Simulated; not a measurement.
# LaRuGe3 (I4mm): Ge in place of La and La in place of Ge

Aim: put Ge in place of La and La in place of Ge into a supercell of LaRuGe3 (I4mm) with 25 atoms, relax the atoms and find what it costs and how the neighbours respond.

All numbers below are computed with an electronic-structure code (DFT r²SCAN, scalar-relativistic, plane waves, PAW).

1 further run of the same task is left out (set aside as unsound or not needed). Runs told in other sessions of the task aren't counted.

**1. The system as given**

The cell holds 25 atoms (Ge15La5Ru5): a = 8.656 Å, b = 8.656 Å, c = 8.656 Å, α = 108.17°, β = 110.12°, γ = 110.12°.

The coordinates of this cell stand in the input of its own run.

The host was relaxed before at r²SCAN: a = 4.434 Å, b = 4.434 Å, c = 10.155 Å, α = 90.00°, β = 90.00°, γ = 90.00° (conventional cell), 19.963 Å³/atom.

Places, in fractions of the supercell: Ge in place of La at (0.400, 0.602, 0.802); La in place of Ge at (0.900, 0.341, 0.041). Its neighbours start displaced at random, with a spread of 0.03 Å in each coordinate.

**2. The perfect crystal in the supercell of 25 atoms**

input.yaml reads:

```yaml
crystal:
  lattice:
    - [-6.6507608015, -2.2169202672, 5.0773379098]
    - [-2.2169202672, 6.6507608015, -5.0773379098]
    - [2.2169202672, -6.6507608015, -5.0773379098]
  atoms:
    - { symbol: Ge, position: [0.4, 0.1744056168, 0.3744056168] }
    - { symbol: Ge, position: [1.0, 0.5744056168, 0.5744056168] }
    - { symbol: Ge, position: [0.2, 0.3744056168, 0.9744056168] }
    - { symbol: Ge, position: [0.8, 0.7744056168, 0.1744056168] }
    - { symbol: Ge, position: [0.6, 0.9744056168, 0.7744056168] }
    - { symbol: Ge, position: [0.5, 0.7408865745, 0.2408865745] }
    - { symbol: Ge, position: [0.1, 0.1408865745, 0.4408865745] }
    - { symbol: Ge, position: [0.3, 0.9408865745, 0.8408865745] }
    - { symbol: Ge, position: [0.9, 0.3408865745, 0.0408865745] }
    - { symbol: Ge, position: [0.7, 0.5408865745, 0.6408865745] }
    - { symbol: Ge, position: [0.7, 0.0408865745, 0.1408865745] }
    - { symbol: Ge, position: [0.3, 0.4408865745, 0.3408865745] }
    - { symbol: Ge, position: [0.5, 0.2408865745, 0.7408865745] }
    - { symbol: Ge, position: [0.1, 0.6408865745, 0.9408865745] }
    - { symbol: Ge, position: [0.9, 0.8408865745, 0.5408865745] }
    - { symbol: La, position: [0.4, 0.6018132238, 0.8018132238] }
    - { symbol: La, position: [1.0, 0.0018132238, 0.0018132238] }
    - { symbol: La, position: [0.2, 0.8018132238, 0.4018132238] }
    - { symbol: La, position: [0.8, 0.2018132238, 0.6018132238] }
    - { symbol: La, position: [0.6, 0.4018132238, 0.2018132238] }
    - { symbol: Ru, position: [0.4, 0.9410090004, 0.1410090004] }
    - { symbol: Ru, position: [0.0, 0.3410090004, 0.3410090004] }
    - { symbol: Ru, position: [0.2, 0.1410090004, 0.7410090004] }
    - { symbol: Ru, position: [0.8, 0.5410090004, 0.9410090004] }
    - { symbol: Ru, position: [0.6, 0.7410090004, 0.5410090004] }
basis:
  ecutwfc: 500
  xc_grid: 3
kpoints:
  mp_grid: { grid: [3, 3, 3], shift: [0.0, 0.0, 0.0] }
hamiltonian:
  xc: r2scan
scf:
  occupations: { method: gaussian, width: 0.05 }
output:
  forces: true
  stress: true
  eigenvalues: true
```

The run is started by

```sh
> dft run input.yaml --threads 8 --pin off --max-ram 14336MiB --backend cpu --events-out ev --progress --plain --runs-dir out
```

The log of the run, cut to the lines that bear on the results:

```text
Warning: RAYON_NUM_THREADS=8 ignored (pool sized by the plan → 8); use --threads N
[...]
Pseudopotentials: kind: paw
Pseudopotential: Ge, paw, valence charge 14, recommended cutoff 500 eV (meta_gga), Ge.paw
Pseudopotential: La, paw, valence charge 11, recommended cutoff 500 eV (meta_gga), La.paw
Pseudopotential: Ru, paw, valence charge 16, recommended cutoff 500 eV (meta_gga), Ru.paw
Functional definition: r2SCAN
[...]
Crystal: 25 atoms, lattice volume = 499.075 Å³
Basis set: ecut = 500 eV, 12663 PW (Γ), exchange–correlation on 192×192×192 points (27 copies of the dense FFT grid, shifted against one another)
Bands: 207, of which v1, the nominal top of the filled ones, is band 173 counted from 1 (172 counted from 0)
Symmetry: 20 space group operations
Space group: I4mm (ITA 107), of the structure as read, at distance tolerance 7.9e-5 Å
k-points: 6 of 27 (time reversal used)
[...]
SCF iter   1: F=—  HF=-125336.626599 eV  |F-HF|=—  |Δ(HF+E_count)|=         —  Δρ=9.09e-3  dr2=6.21e-1  dr2_τ=8.34e-2  ethr=1.77e-3  ⟨swp⟩=5.5  Hψ=4135  notcnv=0  defer=16
[...]
SCF iter   9: F=-125336.907060 eV  HF=-125336.907060 eV  |F-HF|=8.90e-8  |Δ(HF+E_count)|=   1.04e-7  Δρ=3.10e-6  dr2=4.63e-8  dr2_τ=3.03e-9  ethr=2.90e-11  ⟨swp⟩=12.8  Hψ=5885  notcnv=0
[...]
SCF converged after 9 iterations
Free energy (F): -125336.907060 eV
[...]
E sigma→0 (E₀):  -125336.900436 eV
Entropy (-TS):   -0.013248 eV (-0.530 meV/atom)
Fermi energy:    13.307402 eV
[...]
--- Forces (eV/Å), atoms counted from 1 ---
  atom   1  Ge     0.00000000     0.00000000     0.00101570
  atom   2  Ge    -0.00000000    -0.00000000     0.00101570
  atom   3  Ge    -0.00000000    -0.00000000     0.00101570
  atom   4  Ge     0.00000000    -0.00000000     0.00101570
  atom   5  Ge     0.00000000     0.00000000     0.00101570
  atom   6  Ge     0.00000000     0.00000000    -0.00270824
  atom   7  Ge     0.00000000     0.00000000    -0.00270824
  atom   8  Ge     0.00000000     0.00000000    -0.00270824
[...]
--- Stress (GPa, compression-positive) ---
       -0.062046       0.000000       0.000000
       -0.000000      -0.062046      -0.000000
       -0.000000      -0.000000       0.288204
  P = ⅓ Tr σ = 0.0547 GPa (0.547 kbar)
--- Band table (eV; the first three rows and the last of 6) ---
[...]
```

Run time: 22 s. Hardware: 8 threads of Arm Neoverse V2, shared host; peak memory 4 GiB.

Result: volume 19.963 Å³/atom, pressure 0.05 GPa, metallic.

**3. Charge 0, atoms relaxed**

input.yaml reads:

```yaml
crystal:
  lattice:
    - [-6.6507608015, -2.2169202672, 5.0773379098]
    - [-2.2169202672, 6.6507608015, -5.0773379098]
    - [2.2169202672, -6.6507608015, -5.0773379098]
  atoms:
    - { symbol: Ge, position: [0.4, 0.1744056168, 0.3744056168] }
    - { symbol: Ge, position: [1.0002471738, 0.575095861, 0.5794366726] }
    - { symbol: Ge, position: [0.1935608138, 0.36762964, 0.9680872003] }
    - { symbol: Ge, position: [0.7971889211, 0.7662219705, 0.1692090007] }
    - { symbol: Ge, position: [0.6047214256, 0.9769483568, 0.774275771] }
    - { symbol: Ge, position: [0.4967753294, 0.7333579299, 0.236291265] }
    - { symbol: Ge, position: [0.0985789491, 0.1445357137, 0.4434263392] }
    - { symbol: Ge, position: [0.2980943384, 0.9426262104, 0.8422574549] }
    - { symbol: La, position: [0.9061448604, 0.3425161849, 0.0413187895] }
    - { symbol: Ge, position: [0.6985227054, 0.5408262705, 0.6370684951] }
    - { symbol: Ge, position: [0.7035732407, 0.0402896584, 0.1427367006] }
    - { symbol: Ge, position: [0.3, 0.4408865745, 0.3408865745] }
    - { symbol: Ge, position: [0.4974695031, 0.2377512193, 0.7286846434] }
    - { symbol: Ge, position: [0.1009124322, 0.6399099343, 0.9417641219] }
    - { symbol: Ge, position: [0.9, 0.8408865745, 0.5408865745] }
    - { symbol: Ge, position: [0.4047797314, 0.6033886466, 0.8043806076] }
    - { symbol: La, position: [1.0, 0.0018132238, 0.0018132238] }
    - { symbol: La, position: [0.2, 0.8018132238, 0.4018132238] }
    - { symbol: La, position: [0.8, 0.2018132238, 0.6018132238] }
    - { symbol: La, position: [0.6, 0.4018132238, 0.2018132238] }
    - { symbol: Ru, position: [0.4064301957, 0.9466126296, 0.1468529724] }
    - { symbol: Ru, position: [0.0, 0.3410090004, 0.3410090004] }
    - { symbol: Ru, position: [0.2, 0.1410090004, 0.7410090004] }
    - { symbol: Ru, position: [0.8, 0.5410090004, 0.9410090004] }
    - { symbol: Ru, position: [0.6, 0.7410090004, 0.5410090004] }
basis:
  ecutwfc: 500
  xc_grid: 3
kpoints:
  mp_grid: { grid: [3, 3, 3], shift: [0.0, 0.0, 0.0] }
hamiltonian:
  xc: r2scan
scf:
  occupations: { method: gaussian, width: 0.05 }
output:
  forces: true
  stress: false
  eigenvalues: true
  write_density: true
  write_potential: true
  elf: true
  volumetric_format: npy
relax:
  adjacent_minimum: "off"
  f_tol: 0.03
  max_steps: 40
```

The run is started by

```sh
> dft run input.yaml --threads 8 --pin off --max-ram 14336MiB --backend cpu --events-out ev --progress --plain --runs-dir out
```

The log of the run, cut to the lines that bear on the results:

```text
Warning: RAYON_NUM_THREADS=8 ignored (pool sized by the plan → 8); use --threads N
[...]
Pseudopotentials: kind: paw
Pseudopotential: Ge, paw, valence charge 14, recommended cutoff 500 eV (meta_gga), Ge.paw
Pseudopotential: La, paw, valence charge 11, recommended cutoff 500 eV (meta_gga), La.paw
Pseudopotential: Ru, paw, valence charge 16, recommended cutoff 500 eV (meta_gga), Ru.paw
Functional definition: r2SCAN
[...]
Crystal: 25 atoms, lattice volume = 499.075 Å³
Basis set: ecut = 500 eV, 12663 PW (Γ), exchange–correlation on 192×192×192 points (27 copies of the dense FFT grid, shifted against one another)
Bands: 207, of which v1, the nominal top of the filled ones, is band 173 counted from 1 (172 counted from 0)
Symmetry: 1 space group operations
Space group: P1 (ITA 1), of the structure as read, at distance tolerance 7.9e-5 Å
k-points: 14 of 27 (time reversal used)
[...]
relax step  13: F+E_penalty+E_count = -125331.22705395 eV  Δ(F+E_penalty+E_count) = -9.342e-4 eV  max|allowed force component| = 1.813e-2 eV/Å  Δτ_max = 0.0105 Å  (9 SCF iters, accepted)
[...]
SCF iter   2: F=-125331.227054 eV  HF=-125331.227054 eV  |F-HF|=1.02e-9  |Δ(HF+E_count)|=   3.59e-9  Δρ=9.91e-7  dr2=8.85e-9  dr2_τ=1.10e-10  ethr=4.25e-12  ⟨swp⟩=7.9  Hψ=17146  notcnv=0
[...]
SCF converged after 2 iterations
Free energy (F): -125331.227054 eV
[...]
E sigma→0 (E₀):  -125331.221957 eV
Entropy (-TS):   -0.010193 eV (-0.408 meV/atom)
Fermi energy:    13.466820 eV
[...]
--- Forces (eV/Å), atoms counted from 1 ---
  atom   1  Ge     0.00454130     0.00279974    -0.00327500
  atom   2  Ge    -0.00192477     0.00412637     0.00845520
  atom   3  Ge    -0.00225119     0.00055848     0.00273720
  atom   4  Ge    -0.00111959    -0.00585161    -0.00397333
  atom   5  Ge     0.00041313    -0.00629688    -0.00099608
  atom   6  Ge     0.00163997    -0.00347963    -0.00032926
  atom   7  Ge     0.00038598     0.00653102     0.00048078
  atom   8  Ge    -0.00548538     0.00521705     0.00001755
[...]
```

(Part 1 of 2 ends here.)
